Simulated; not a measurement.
# AlN with one N vacancy: a line through an energy map

One line of a two-coordinate grid on AlN with one N vacancy (11 atoms in the cell, cell charge +3): path of N10 from its site (0) to the vacancy (1), 2.836 Å is varied, at shift of N10 across the path, along a normal = 0.175 Å.

Computed with an electronic-structure code (DFT PBE, scalar-relativistic, plane waves, PAW, unless a step's input says otherwise).

3 further runs of the same task are left out: 1 that didn't finish, 2 set aside as unsound or not needed.

**1. The structure to begin with**

Symmetry: P6_3/mmc, No. 194, hexagonal system. Conventional cell: a = 3.313 Å, b = 3.313 Å, c = 4.187 Å, α = 90.00°, β = 90.00°, γ = 120.00°. Around Al (site symmetry -6m2) lie 5 N at 1.91 to 2.09 Å. N (site symmetry -6m2) is surrounded by 5 Al at 1.91 to 2.09 Å.

As a file:

```xyz
4
Lattice="3.3135 0.0000 0.0000 -1.6567 2.8696 0.0000 0.0000 0.0000 4.1875" Properties=species:S:1:pos:R:3 pbc="T T T"
Al    0.0000    1.9130    3.1406
Al    1.6567    0.9565    1.0469
N     0.0000    1.9130    1.0469
N     1.6567    0.9565    3.1406
```

It goes back to an entry of the Materials Project, which need not be the stable form.

It is the result of an earlier relaxation at this level (volume 9.95 Å³/atom; gap on the mesh: 3.25 eV).

**2. Plan of the line**

Atoms count from 1 in the order of the input.

An atom moved over a plane that holds its own site and a neighbouring vacancy.

First coordinate, path of N10 from its site (0) to the vacancy (1), 2.836 Å: 11 values from −0.125 to 1.125. Second coordinate, shift of N10 across the path, along a normal: 9 values from −0.700 Å.

Nothing else is relaxed (all other atoms held at the sites of the perfect crystal). Points are written as (first, second).

**3. The run at (−0.125, 0.175 Å)**

Contents of input.yaml:

```yaml
crystal:
  lattice:
    - [1.6567491603, 2.8695737211, -4.1874629538]
    - [1.6567491603, -2.8695737211, -4.1874629538]
    - [-3.3134983206, 0.0, -4.1874629538]
  atoms:
    - { symbol: Al, position: [0.75, 0.0833333333, 0.4166666667] }
    - { symbol: Al, position: [0.4166666667, 0.75, 0.0833333333] }
    - { symbol: Al, position: [0.0833333333, 0.4166666667, 0.75] }
    - { symbol: Al, position: [0.9166666667, 0.5833333333, 0.25] }
    - { symbol: Al, position: [0.5833333333, 0.25, 0.9166666667] }
    - { symbol: Al, position: [0.25, 0.9166666667, 0.5833333333] }
    - { symbol: "N", position: [0.5833333333, 0.9166666667, 0.25] }
    - { symbol: "N", position: [0.25, 0.5833333333, 0.9166666667] }
    - { symbol: "N", position: [0.75, 0.4166666667, 0.0833333333] }
    - { symbol: "N", position: [0.3672808271, 0.0531034104, 0.7389259937] }
    - { symbol: "N", position: [0.0833333333, 0.75, 0.4166666667] }
total_charge: 3
basis:
  ecutwfc: 420
kpoints:
  mp_grid: { grid: [6, 6, 6] }
hamiltonian:
  xc: pbe
  pseudopotentials: { kind: paw, paw: { folder: soft_1 } }
scf:
  occupations: { method: gaussian, width: 0.05 }
output:
  forces: true
  stress: true
  eigenvalues: true
  write_density: true
  write_potential: true
  elf: true
  volumetric_format: npy
```

Run with:

```bash
$ dft run input.yaml --threads 4 --pin off --max-ram 8192MiB --backend cpu --events-out ev --progress --plain --runs-dir out
```

Output:

```text
Warning: RAYON_NUM_THREADS=4 ignored (pool sized by the plan → 4); use --threads N
Engine: dft, aarch64-unknown-linux-gnu
Pseudopotentials: kind: paw
Pseudopotential: Al, paw, valence charge 3, recommended cutoff 420 eV (normal), <dir>
Pseudopotential: N, paw, valence charge 5, recommended cutoff 420 eV (normal), <dir>
Functional definition: PBE
  parameter kappa = 0.804
  parameter beta = 0.06672455060314922
  exchange = pbe_x(kappa = kappa, mu = beta*pi^2/3)
  correlation = pbe_c(beta = beta)
Crystal: 11 atoms, lattice volume = 119.447 Å³
Basis set: ecut = 420 eV, 2323 PW (Γ), exchange–correlation on 72×72×72 points (8 copies of the dense FFT grid, shifted against one another)
Bands: 31, of which v1, the nominal top of the filled ones, is band 20 counted from 1 (19 counted from 0)
Symmetry: 1 space group operations
Space group: P1 (ITA 1), of the structure as read, at distance tolerance 4.9e-5 Å
k-points: 112 of 216 (time reversal used)
Non-local potential: Al, projectors of the file, l = 0: 2, l = 1: 2, l = 2: 1
Non-local potential: N, projectors of the file, l = 0: 2, l = 1: 2, l = 2: 1
PAW form: soft (Blöchl's): semilocal exchange-correlation on the pseudo side does not see the compensation charge
PAW one-centre angular grid: Al, 110 points (default); XC on 64 Gauss nodes
PAW one-centre angular grid: N, 110 points (default); XC on 64 Gauss nodes
Initial density: superposition of atomic densities (chi_scale 0.1, normalization cell, long waves kept (reshape's long-wave potential 0.05 eV rms))
Initial wavefunctions: pseudopotential atomic-orbital guess
Functional: x = pbe(κ = 0.804, μ = 0.2195149727645171), c = pbe(β = 0.06672455060314922)
SCF iter   1: F=—  HF=-5202.974216 eV  |F-HF|=—  |Δ(HF+E_count)|=         —  Δρ=2.19e-1  dr2=7.98e1  ethr=3.10e-3  ⟨swp⟩=6.9  Hψ=17445  notcnv=0  defer=125
preconditioner: auto → Resta (q_TF=auto, 2.274 Å⁻¹)  ε∞=3.2  [insulator: Δε(μ)=3.071 eV  Ē_g=14.429 eV  σ=0.050 eV  W_gap=1.00  n_scr=20 (ndim 8)  ℏωp=21.5 eV  f_vac=0.000  D(μ)=0.00/eV (n_scr^D=0)  ε∞_Penn≈3.2]
SCF iter   2: F=—  HF=-5180.766178 eV  |F-HF|=—  |Δ(HF+E_count)|=    2.22e1  Δρ=6.43e-2  dr2=2.43e0  ethr=3.10e-3  ⟨swp⟩=4.0  Hψ=9804  notcnv=0  defer=713
preconditioner: auto → Kerker (q_TF=auto, 2.274 Å⁻¹)  [metal: Δε(μ)=0.027 eV  Ē_g=11.820 eV  σ=0.050 eV  W_gap=0.28  n_scr=20 (ndim 8)  ℏωp=21.5 eV  f_vac=0.000  D(μ)=1.83/eV (n_scr^D=14)]
SCF iter   3: F=—  HF=-5180.279212 eV  |F-HF|=—  |Δ(HF+E_count)|=   4.87e-1  Δρ=3.18e-2  dr2=1.07e0  ethr=3.10e-3  ⟨swp⟩=3.8  Hψ=7461  notcnv=0  defer=499
SCF iter   4: F=—  HF=-5180.098819 eV  |F-HF|=—  |Δ(HF+E_count)|=   1.80e-1  Δρ=1.19e-2  dr2=1.95e-1  ethr=2.67e-3  ⟨swp⟩=2.7  Hψ=4147  notcnv=0  defer=499
SCF iter   5: F=—  HF=-5180.086276 eV  |F-HF|=—  |Δ(HF+E_count)|=   1.25e-2  Δρ=6.16e-3  dr2=7.49e-2  ethr=4.88e-4  ⟨swp⟩=1.9  Hψ=4174  notcnv=0  defer=431
SCF iter   6: F=—  HF=-5180.079873 eV  |F-HF|=—  |Δ(HF+E_count)|=   6.40e-3  Δρ=1.06e-3  dr2=2.07e-3  ethr=1.87e-4  ⟨swp⟩=2.0  Hψ=3781  notcnv=0  defer=431
SCF iter   7: F=—  HF=-5180.080467 eV  |F-HF|=—  |Δ(HF+E_count)|=   5.94e-4  Δρ=2.91e-4  dr2=1.67e-4  ethr=5.17e-6  ⟨swp⟩=2.1  Hψ=5404  notcnv=0  defer=424
SCF iter   8: F=—  HF=-5180.080507 eV  |F-HF|=—  |Δ(HF+E_count)|=   3.96e-5  Δρ=6.86e-5  dr2=1.02e-5  ethr=4.18e-7  ⟨swp⟩=2.7  Hψ=5421  notcnv=0  defer=424
SCF iter   9: F=—  HF=-5180.080470 eV  |F-HF|=—  |Δ(HF+E_count)|=   3.72e-5  Δρ=1.66e-5  dr2=5.18e-7  ethr=2.55e-8  ⟨swp⟩=2.1  Hψ=5454  notcnv=0  defer=424
SCF iter  10: F=-5180.080470 eV  HF=-5180.080470 eV  |F-HF|=1.33e-9  |Δ(HF+E_count)|=   7.10e-8  Δρ=2.56e-6  dr2=1.14e-8  ethr=2.50e-10  ⟨swp⟩=17.1  Hψ=26915  notcnv=0
SCF 1 converged in 10 iterations: F = -5180.080470 eV  dr2 = 1.14e-8
SCF converged after 10 iterations
Free energy (F): -5180.080470 eV
Harris-Foulkes:  -5180.080470 eV  (|F-HF|=1.33e-9)
Internal energy: -5180.075967 eV  (E = F + TS)
E sigma→0 (E₀):  -5180.078218 eV
Entropy (-TS):   -0.004502 eV (-0.409 meV/atom)
Fermi energy:    7.386977 eV
--- Per-component energies (eV) ---
  E_band       = 68.440561
  E_kinetic    = 758.594596
  E_local      = -1174.532846  (includes V_loc(G=0)·N_el)
  E_nonlocal   = 224.683354
  E_hartree    = 451.211085
  E_xc         = -502.300602
  E_vxc        = -524.605517  (∫ρ·V_xc dr)
  E_paw        = -3452.844662  (= ΣΔE_a)
  E_vpaw       = -118.124940  (= ΣTr[D̂ρ^β])
  E_aug_tail   = 0.004193  (compensation charges beyond the density's cutoff)
  E_ewald      = -1484.891085
  E_smearing   = -0.004502  (= −TS)
  E_closure    = 0.000000  (closes the sum)
  E_deformation_potential = 51.297396  (in the stress; not in F)
  Σ components = -5180.080470   (vs F -5180.080470, Δ=0.00e0)
--- Forces (eV/Å), atoms counted from 1 ---
  atom   1  Al    -0.36948427    -0.28203712     3.12883391
  atom   2  Al    -0.30283028    -0.10290649     0.07042063
  atom   3  Al    -0.17609745    -0.02467907    -2.56596704
  atom   4  Al     1.94248771    -1.24254488    -0.02200257
  atom   5  Al    -1.96706546    -1.11260874    -0.57064057
  atom   6  Al     0.13890115     2.35698941     3.64265705
  atom   7  N      1.00514690     0.09695191     0.99486004
  atom   8  N     -0.68728155     1.02313926     0.92717475
  atom   9  N     -0.01258888     0.58795558     0.00951396
  atom  10  N      1.33273487    -0.87163879    -5.70171845
  atom  11  N     -0.90390918    -0.42859848     0.08689706
  max |Σ_I F_I| component: 2.88e-5 eV/Å
--- Stress (GPa, compression-positive) ---
       24.615968      -0.437403      -0.203935
       -0.437363      23.842487       0.886378
       -0.203928       0.886365      28.724276
  P = ⅓ Tr σ = 25.7276 GPa (257.276 kbar)
--- Band table (eV; the first three rows and the last of 112) ---
  k-point 0: bands = ["-8.0532", "-6.0643", "-5.9347", "-5.5667", "-4.9994", "1.7988", "1.9642", "2.2468", "2.2880", "2.8952", "2.9846", "3.0188", "4.5757", "4.7944", "4.9500", "5.4358", "5.9241", "6.6708", "6.9826", "7.4124", "7.7444", "10.9765", "11.7151", "13.0641", "13.2953", "14.0294", "15.0921", "15.5074", "15.8854", "16.5767", "16.8647"]
  k-point 1: bands = ["-7.9469", "-6.2307", "-5.9866", "-5.4964", "-5.0343", "1.7154", "1.9513", "2.0075", "2.3961", "2.7015", "3.3007", "3.4990", "4.5900", "4.8643", "5.0141", "5.3693", "6.0453", "6.4794", "6.9161", "7.4650", "7.6689", "10.6942", "11.6475", "12.8643", "13.5954", "14.4341", "15.0850", "15.2307", "15.8485", "16.2677", "16.6693"]
  k-point 2: bands = ["-7.6458", "-6.6503", "-6.0552", "-5.3716", "-5.1215", "1.5875", "1.6882", "2.0209", "2.4302", "2.9452", "3.6341", "4.2891", "4.4218", "4.6216", "5.0880", "5.4952", "6.0968", "6.6173", "6.8272", "7.3647", "7.5086", "10.3755", "11.5587", "12.3672", "14.1373", "14.4788", "14.9503", "15.2880", "15.4978", "16.0142", "16.3974"]
  k-point 111: bands = ["-7.1229", "-6.5794", "-6.0388", "-5.9136", "-5.6603", "1.4082", "2.3535", "2.3822", "3.1827", "3.2929", "3.3664", "3.6299", "5.2074", "5.3023", "5.5420", "5.5897", "5.6792", "5.7831", "6.0000", "6.2278", "8.3726", "10.6770", "11.0489", "11.4859", "14.4671", "14.6456", "14.9860", "15.8066", "15.9406", "15.9959", "16.9101"]
```

Run time: 18 s. Hardware: 4 threads of Arm Neoverse V1, shared host; peak memory 0.6 GiB.

Density in a lattice plane of the grid's cell (edges 5.34 and 5.34 Å, at 0.417 of the third edge), which holds Al and N.

Values in e/Å³, 12 rows by 12 columns:
```
0.26 0.18 0.31 0.62 0.87 0.62 0.28 0.18 0.30 0.60 0.84 0.61
0.13 0.08 0.18 0.33 0.46 0.44 0.27 0.14 0.14 0.20 0.28 0.28
0.07 0.05 0.08 0.17 0.19 0.20 0.17 0.13 0.11 0.11 0.13 0.15
0.12 0.07 0.08 0.11 0.11 0.09 0.09 0.09 0.09 0.09 0.10 0.12
0.14 0.15 0.14 0.12 0.08 0.06 0.05 0.06 0.07 0.08 0.10 0.11
0.12 0.13 0.12 0.10 0.07 0.05 0.04 0.05 0.07 0.09 0.11 0.12
0.12 0.10 0.08 0.07 0.05 0.05 0.05 0.07 0.09 0.11 0.13 0.12
0.10 0.10 0.07 0.05 0.04 0.05 0.09 0.16 0.20 0.20 0.17 0.12
0.11 0.12 0.11 0.07 0.05 0.07 0.16 0.42 0.73 0.61 0.33 0.18
0.15 0.17 0.20 0.17 0.11 0.09 0.20 0.75 2.35 2.36 1.01 0.32
0.20 0.20 0.34 0.43 0.33 0.19 0.19 0.60 2.59 3.34 2.50 0.61
0.26 0.20 0.39 0.76 0.78 0.42 0.22 0.30 0.92 2.42 2.43 0.86
```
Columns run along the first of these edges and rows up along the second, over one cell in 12 and 12 even steps from the bottom left corner. Atoms in the plane (fractional): Al at (0.08, 0.75), N at (0.75, 0.08).

ELF in the same plane.

Ten even steps from ' ' (0.02) to '@' (0.87):
```
++::::==**##%%@@@@@@@@##==::--++##%%%%@@@@@@@@%%
==....--**##%%%%@@@@@@%%**::..--++**##%%@@@@@@%%
..    ..==**####%%@@@@%%##--....--==****##%%%%++
        ..--++++**######**==::..::--==++++++++::
    ::..  ..::----====++====::::::------==----..
              ....::::::----------====------::..
::..          ..............::----==========----
==--::..    ......        ....::--====++++======
====--::::......            ....::==++++++++++++
++==----::......              ..::--==++******++
++==--::::....                ....::==++********
====--::....              ......::--====++++++++
--::::::..              ..::----======++++====--
....::::..            ..--==**************++--::
....::--::::..        ::==**%%%%%%%%%%####**==::
..::--==++==--::..    ::==##@@@@%%%%%%%%%%##++--
::::==********==--......==##@@@@%%++++##%%%%**==
::::--++########**==::..::++%%@@##--..==##%%##++
--::--++##%%%%%%%%##++--::==##%%%%++::--##@@%%**
==::::==**%%%%@@@@@@%%++::::==##%%%%####%%@@@@##
```
Columns run along the first of these edges and rows up along the second, over one cell in 24 and 20 even steps from the bottom left corner. Atoms in the plane (fractional): Al at (0.08, 0.75), N at (0.75, 0.08).

Both are smooth fields of the valence electrons: close to the nuclei they are not physical.

Maxima of ELF outside the ion cores: 0.90 on the N–Al line, 0.7 Å from N; 0.84 in the shell around N, 0.7 Å from N; 0.76 beside Al, off the lines to its neighbours, 1.1 Å from Al.

**4. The run at (0.000, 0.175 Å)**

Edit input.yaml of step 3 so:

```diff
@@ -15,3 +15,3 @@
     - { symbol: "N", position: [0.75, 0.4166666667, 0.0833333333] }
-    - { symbol: "N", position: [0.3672808271, 0.0531034104, 0.7389259937] }
+    - { symbol: "N", position: [0.4297808271, 0.0739367437, 0.7180926604] }
     - { symbol: "N", position: [0.0833333333, 0.75, 0.4166666667] }
```

Run with:

```bash
$ dft run input.yaml --threads 4 --pin off --max-ram 8192MiB --backend cpu --events-out ev --progress --plain --runs-dir out
```

Output, shortened:

```text
Warning: RAYON_NUM_THREADS=4 ignored (pool sized by the plan → 4); use --threads N
[...]
Pseudopotentials: kind: paw
Pseudopotential: Al, paw, valence charge 3, recommended cutoff 420 eV (normal), <dir>
Pseudopotential: N, paw, valence charge 5, recommended cutoff 420 eV (normal), <dir>
Functional definition: PBE
[...]
Crystal: 11 atoms, lattice volume = 119.447 Å³
Basis set: ecut = 420 eV, 2323 PW (Γ), exchange–correlation on 72×72×72 points (8 copies of the dense FFT grid, shifted against one another)
Bands: 31, of which v1, the nominal top of the filled ones, is band 20 counted from 1 (19 counted from 0)
Symmetry: 1 space group operations
Space group: P1 (ITA 1), of the structure as read, at distance tolerance 4.9e-5 Å
k-points: 112 of 216 (time reversal used)
[...]
SCF iter   1: F=—  HF=-5203.017522 eV  |F-HF|=—  |Δ(HF+E_count)|=         —  Δρ=2.16e-1  dr2=7.72e1  ethr=3.10e-3  ⟨swp⟩=7.3  Hψ=17678  notcnv=0  defer=113
[...]
SCF converged after 10 iterations
Free energy (F): -5180.786242 eV
[...]
E sigma→0 (E₀):  -5180.784083 eV
Entropy (-TS):   -0.004319 eV (-0.393 meV/atom)
Fermi energy:    7.368103 eV
[...]
--- Forces (eV/Å), atoms counted from 1 ---
  atom   1  Al     1.36246290     0.75350710     2.77729061
  atom   2  Al     0.43879215    -0.11044902     0.09892670
  atom   3  Al     0.17577644     0.41378370    -2.70772962
  atom   4  Al     1.96330650    -1.16997854    -0.01756074
  atom   5  Al    -1.88053490    -1.06376851    -0.01839029
  atom   6  Al     0.06215073     2.34722114     0.33431860
  atom   7  N      0.49185532     0.06092403     0.93624457
  atom   8  N     -0.14612564     0.28500317     0.08005654
[...]
--- Stress (GPa, compression-positive) ---
       26.246091       2.313283      -0.189094
        2.313281      22.873298      -0.342098
       -0.189089      -0.342087      20.440792
  P = ⅓ Tr σ = 23.1867 GPa (231.867 kbar)
--- Band table (eV; the first three rows and the last of 112) ---
[...]
```

Wall time 18 s (4 threads of Arm Neoverse V1, shared host); peak memory 0.6 GiB.

Density in a lattice plane of the grid's cell (edges 5.34 and 5.34 Å, at 0.074 of the third edge), which holds Al and N.

Ten even steps from '0' (0.04 e/Å³) to '9' (3.41 e/Å³):
```
000000000000000000000000
000000011111000000000000
000000123432100000000000
000000136875310000000000
000000136998631000000000
000000125899852100000000
000000012589853100000000
000000001235542100000000
000000000112221100000000
000000000000111000000000
000000000000000000000000
000000000000000000000000
000000000000000000000000
000000000011111000000000
000000000011221100000000
000000000011222110000000
000000000001222210000000
000000000000112110000000
000000000000011110000000
000000000000000000000000
```
Columns run along the first of these edges and rows up along the second, over one cell in 24 and 20 even steps from the bottom left corner. Atoms in the plane (fractional): Al at (0.75, 0.42), N at (0.43, 0.72).

ELF in the same plane.

Ten even steps from '0' (0.02) to '9' (0.88):
```
000124566543223344321100
000135788876432222222110
111246899998764322222211
222346888767876433333322
333356887313687643333444
544456888511588764333445
665446789865799875333455
665434678889999974333455
665321245678999852112455
555321112334566410001345
444321112211222100100244
433222234443222100210023
322111246666654310000012
221101246788887642000011
111000125788888764200011
000000013678999874211110
000000002468999975311000
000000001247899986311000
000000111124689986421000
000012333212356776421000
```
Columns run along the first of these edges and rows up along the second, over one cell in 24 and 20 even steps from the bottom left corner. Atoms in the plane (fractional): Al at (0.75, 0.42), N at (0.43, 0.72).

Both are smooth fields of the valence electrons: close to the nuclei they are not physical.

Maxima of ELF outside the ion cores: 0.90 on the N–Al line, 0.7 Å from N; 0.83 in the shell around N, 0.7 Å from N; 0.68 between the atoms, 1.8 Å from Al.

**5. Changed: ecutrho_ratio 8, ecutwfc left out**

Edit input.yaml of step 4 so:

```diff
@@ -19,3 +19,3 @@
 basis:
-  ecutwfc: 420
+  ecutrho_ratio: 8
 kpoints:
@@ -29,7 +29,3 @@
   forces: true
+  eigenvalues: true
   stress: true
-  eigenvalues: true
-  write_density: true
-  write_potential: true
-  elf: true
-  volumetric_format: npy
```

Run with:

```bash
$ dft run input.yaml --threads 4 --pin off --max-ram 8192MiB --backend cpu --events-out ev --progress --plain --runs-dir out
```

Output, shortened:

```text
Warning: RAYON_NUM_THREADS=4 ignored (pool sized by the plan → 4); use --threads N
[...]
Pseudopotentials: kind: paw
Pseudopotential: Al, paw, valence charge 3, recommended cutoff 420 eV (normal), <dir>
Pseudopotential: N, paw, valence charge 5, recommended cutoff 420 eV (normal), <dir>
Functional definition: PBE
[...]
Crystal: 11 atoms, lattice volume = 119.447 Å³
Basis set: ecut = 420 eV, 2323 PW (Γ), exchange–correlation on 108×108×108 points (8 copies of the dense FFT grid, shifted against one another)
Bands: 31, of which v1, the nominal top of the filled ones, is band 20 counted from 1 (19 counted from 0)
Symmetry: 1 space group operations
Space group: P1 (ITA 1), of the structure as read, at distance tolerance 4.9e-5 Å
k-points: 112 of 216 (time reversal used)
[...]
SCF converged after 10 iterations
Free energy (F): -5180.786252 eV
[...]
E sigma→0 (E₀):  -5180.784093 eV
Entropy (-TS):   -0.004319 eV (-0.393 meV/atom)
Fermi energy:    7.368104 eV
[...]
--- Forces (eV/Å), atoms counted from 1 ---
  atom   1  Al     1.36245933     0.75350495     2.77727601
  atom   2  Al     0.43879651    -0.11045180     0.09892655
  atom   3  Al     0.17577596     0.41378862    -2.70771589
  atom   4  Al     1.96329362    -1.16997167    -0.01756091
  atom   5  Al    -1.88052319    -1.06376108    -0.01838624
  atom   6  Al     0.06215102     2.34720718     0.33431256
  atom   7  N      0.49185480     0.06092138     0.93624335
  atom   8  N     -0.14612356     0.28500334     0.08005705
[...]
--- Stress (GPa, compression-positive) ---
       26.246080       2.313292      -0.189094
        2.313290      22.873289      -0.342102
       -0.189089      -0.342091      20.440893
  P = ⅓ Tr σ = 23.1868 GPa (231.868 kbar)
--- Band table (eV; the first three rows and the last of 112) ---
[...]
```

Wall time 14 s (4 threads of Arm Neoverse V1, shared host); peak memory 0.67 GiB.

```
    run     ending  energy change  pressure (GPa)  gap (eV)  force (eV/Å)  cycles  time
 step 4  converged              0            23.2      0.00          3.23      10  18 s
variant  converged   0.0 meV/atom            23.2      0.00          3.23      10  14 s
```

Changing the numerical grids leaves the energy as it was (0.0 meV/atom).

**6. The run at (0.125, 0.175 Å)**

Edit input.yaml of step 4 so:

```diff
@@ -15,3 +15,3 @@
     - { symbol: "N", position: [0.75, 0.4166666667, 0.0833333333] }
-    - { symbol: "N", position: [0.4297808271, 0.0739367437, 0.7180926604] }
+    - { symbol: "N", position: [0.4922808271, 0.0947700771, 0.697259327] }
     - { symbol: "N", position: [0.0833333333, 0.75, 0.4166666667] }
```

Run with:

```bash
$ dft run input.yaml --threads 4 --pin off --max-ram 8192MiB --backend cpu --events-out ev --progress --plain --runs-dir out
```

Output, shortened:

```text
Warning: RAYON_NUM_THREADS=4 ignored (pool sized by the plan → 4); use --threads N
[...]
Pseudopotentials: kind: paw
Pseudopotential: Al, paw, valence charge 3, recommended cutoff 420 eV (normal), <dir>
Pseudopotential: N, paw, valence charge 5, recommended cutoff 420 eV (normal), <dir>
Functional definition: PBE
[...]
Crystal: 11 atoms, lattice volume = 119.447 Å³
Basis set: ecut = 420 eV, 2323 PW (Γ), exchange–correlation on 72×72×72 points (8 copies of the dense FFT grid, shifted against one another)
Bands: 31, of which v1, the nominal top of the filled ones, is band 20 counted from 1 (19 counted from 0)
Symmetry: 1 space group operations
Space group: P1 (ITA 1), of the structure as read, at distance tolerance 4.9e-5 Å
k-points: 112 of 216 (time reversal used)
[...]
SCF iter   1: F=—  HF=-5202.407358 eV  |F-HF|=—  |Δ(HF+E_count)|=         —  Δρ=2.20e-1  dr2=7.94e1  ethr=3.10e-3  ⟨swp⟩=6.7  Hψ=17235  notcnv=0  defer=116
[...]
SCF converged after 10 iterations
Free energy (F): -5179.326814 eV
[...]
E sigma→0 (E₀):  -5179.325350 eV
Entropy (-TS):   -0.002929 eV (-0.266 meV/atom)
Fermi energy:    7.348002 eV
[...]
--- Forces (eV/Å), atoms counted from 1 ---
  atom   1  Al     8.39374129     4.84874656     3.64970957
  atom   2  Al     0.88104545     0.14496763    -0.20532624
  atom   3  Al     0.59038122     0.54804959    -3.01926096
  atom   4  Al     2.02764489    -1.21332311    -0.01130624
  atom   5  Al    -1.73391524    -0.85090280    -0.13184377
  atom   6  Al     0.26237399     2.51930043     0.30123672
  atom   7  N     -0.22907983    -0.14842268     0.69262918
  atom   8  N      0.17587785    -0.33428682    -0.58282060
[...]
--- Stress (GPa, compression-positive) ---
       37.253389       9.208785       4.004780
        9.208852      26.472493       0.225381
        4.004766       0.225362      19.276742
  P = ⅓ Tr σ = 27.6675 GPa (276.675 kbar)
--- Band table (eV; the first three rows and the last of 112) ---
[...]
```

It took 17 s on 4 threads of Arm Neoverse V1, shared host; peak memory 0.6 GiB.

(Continued in part 2 of 2.)
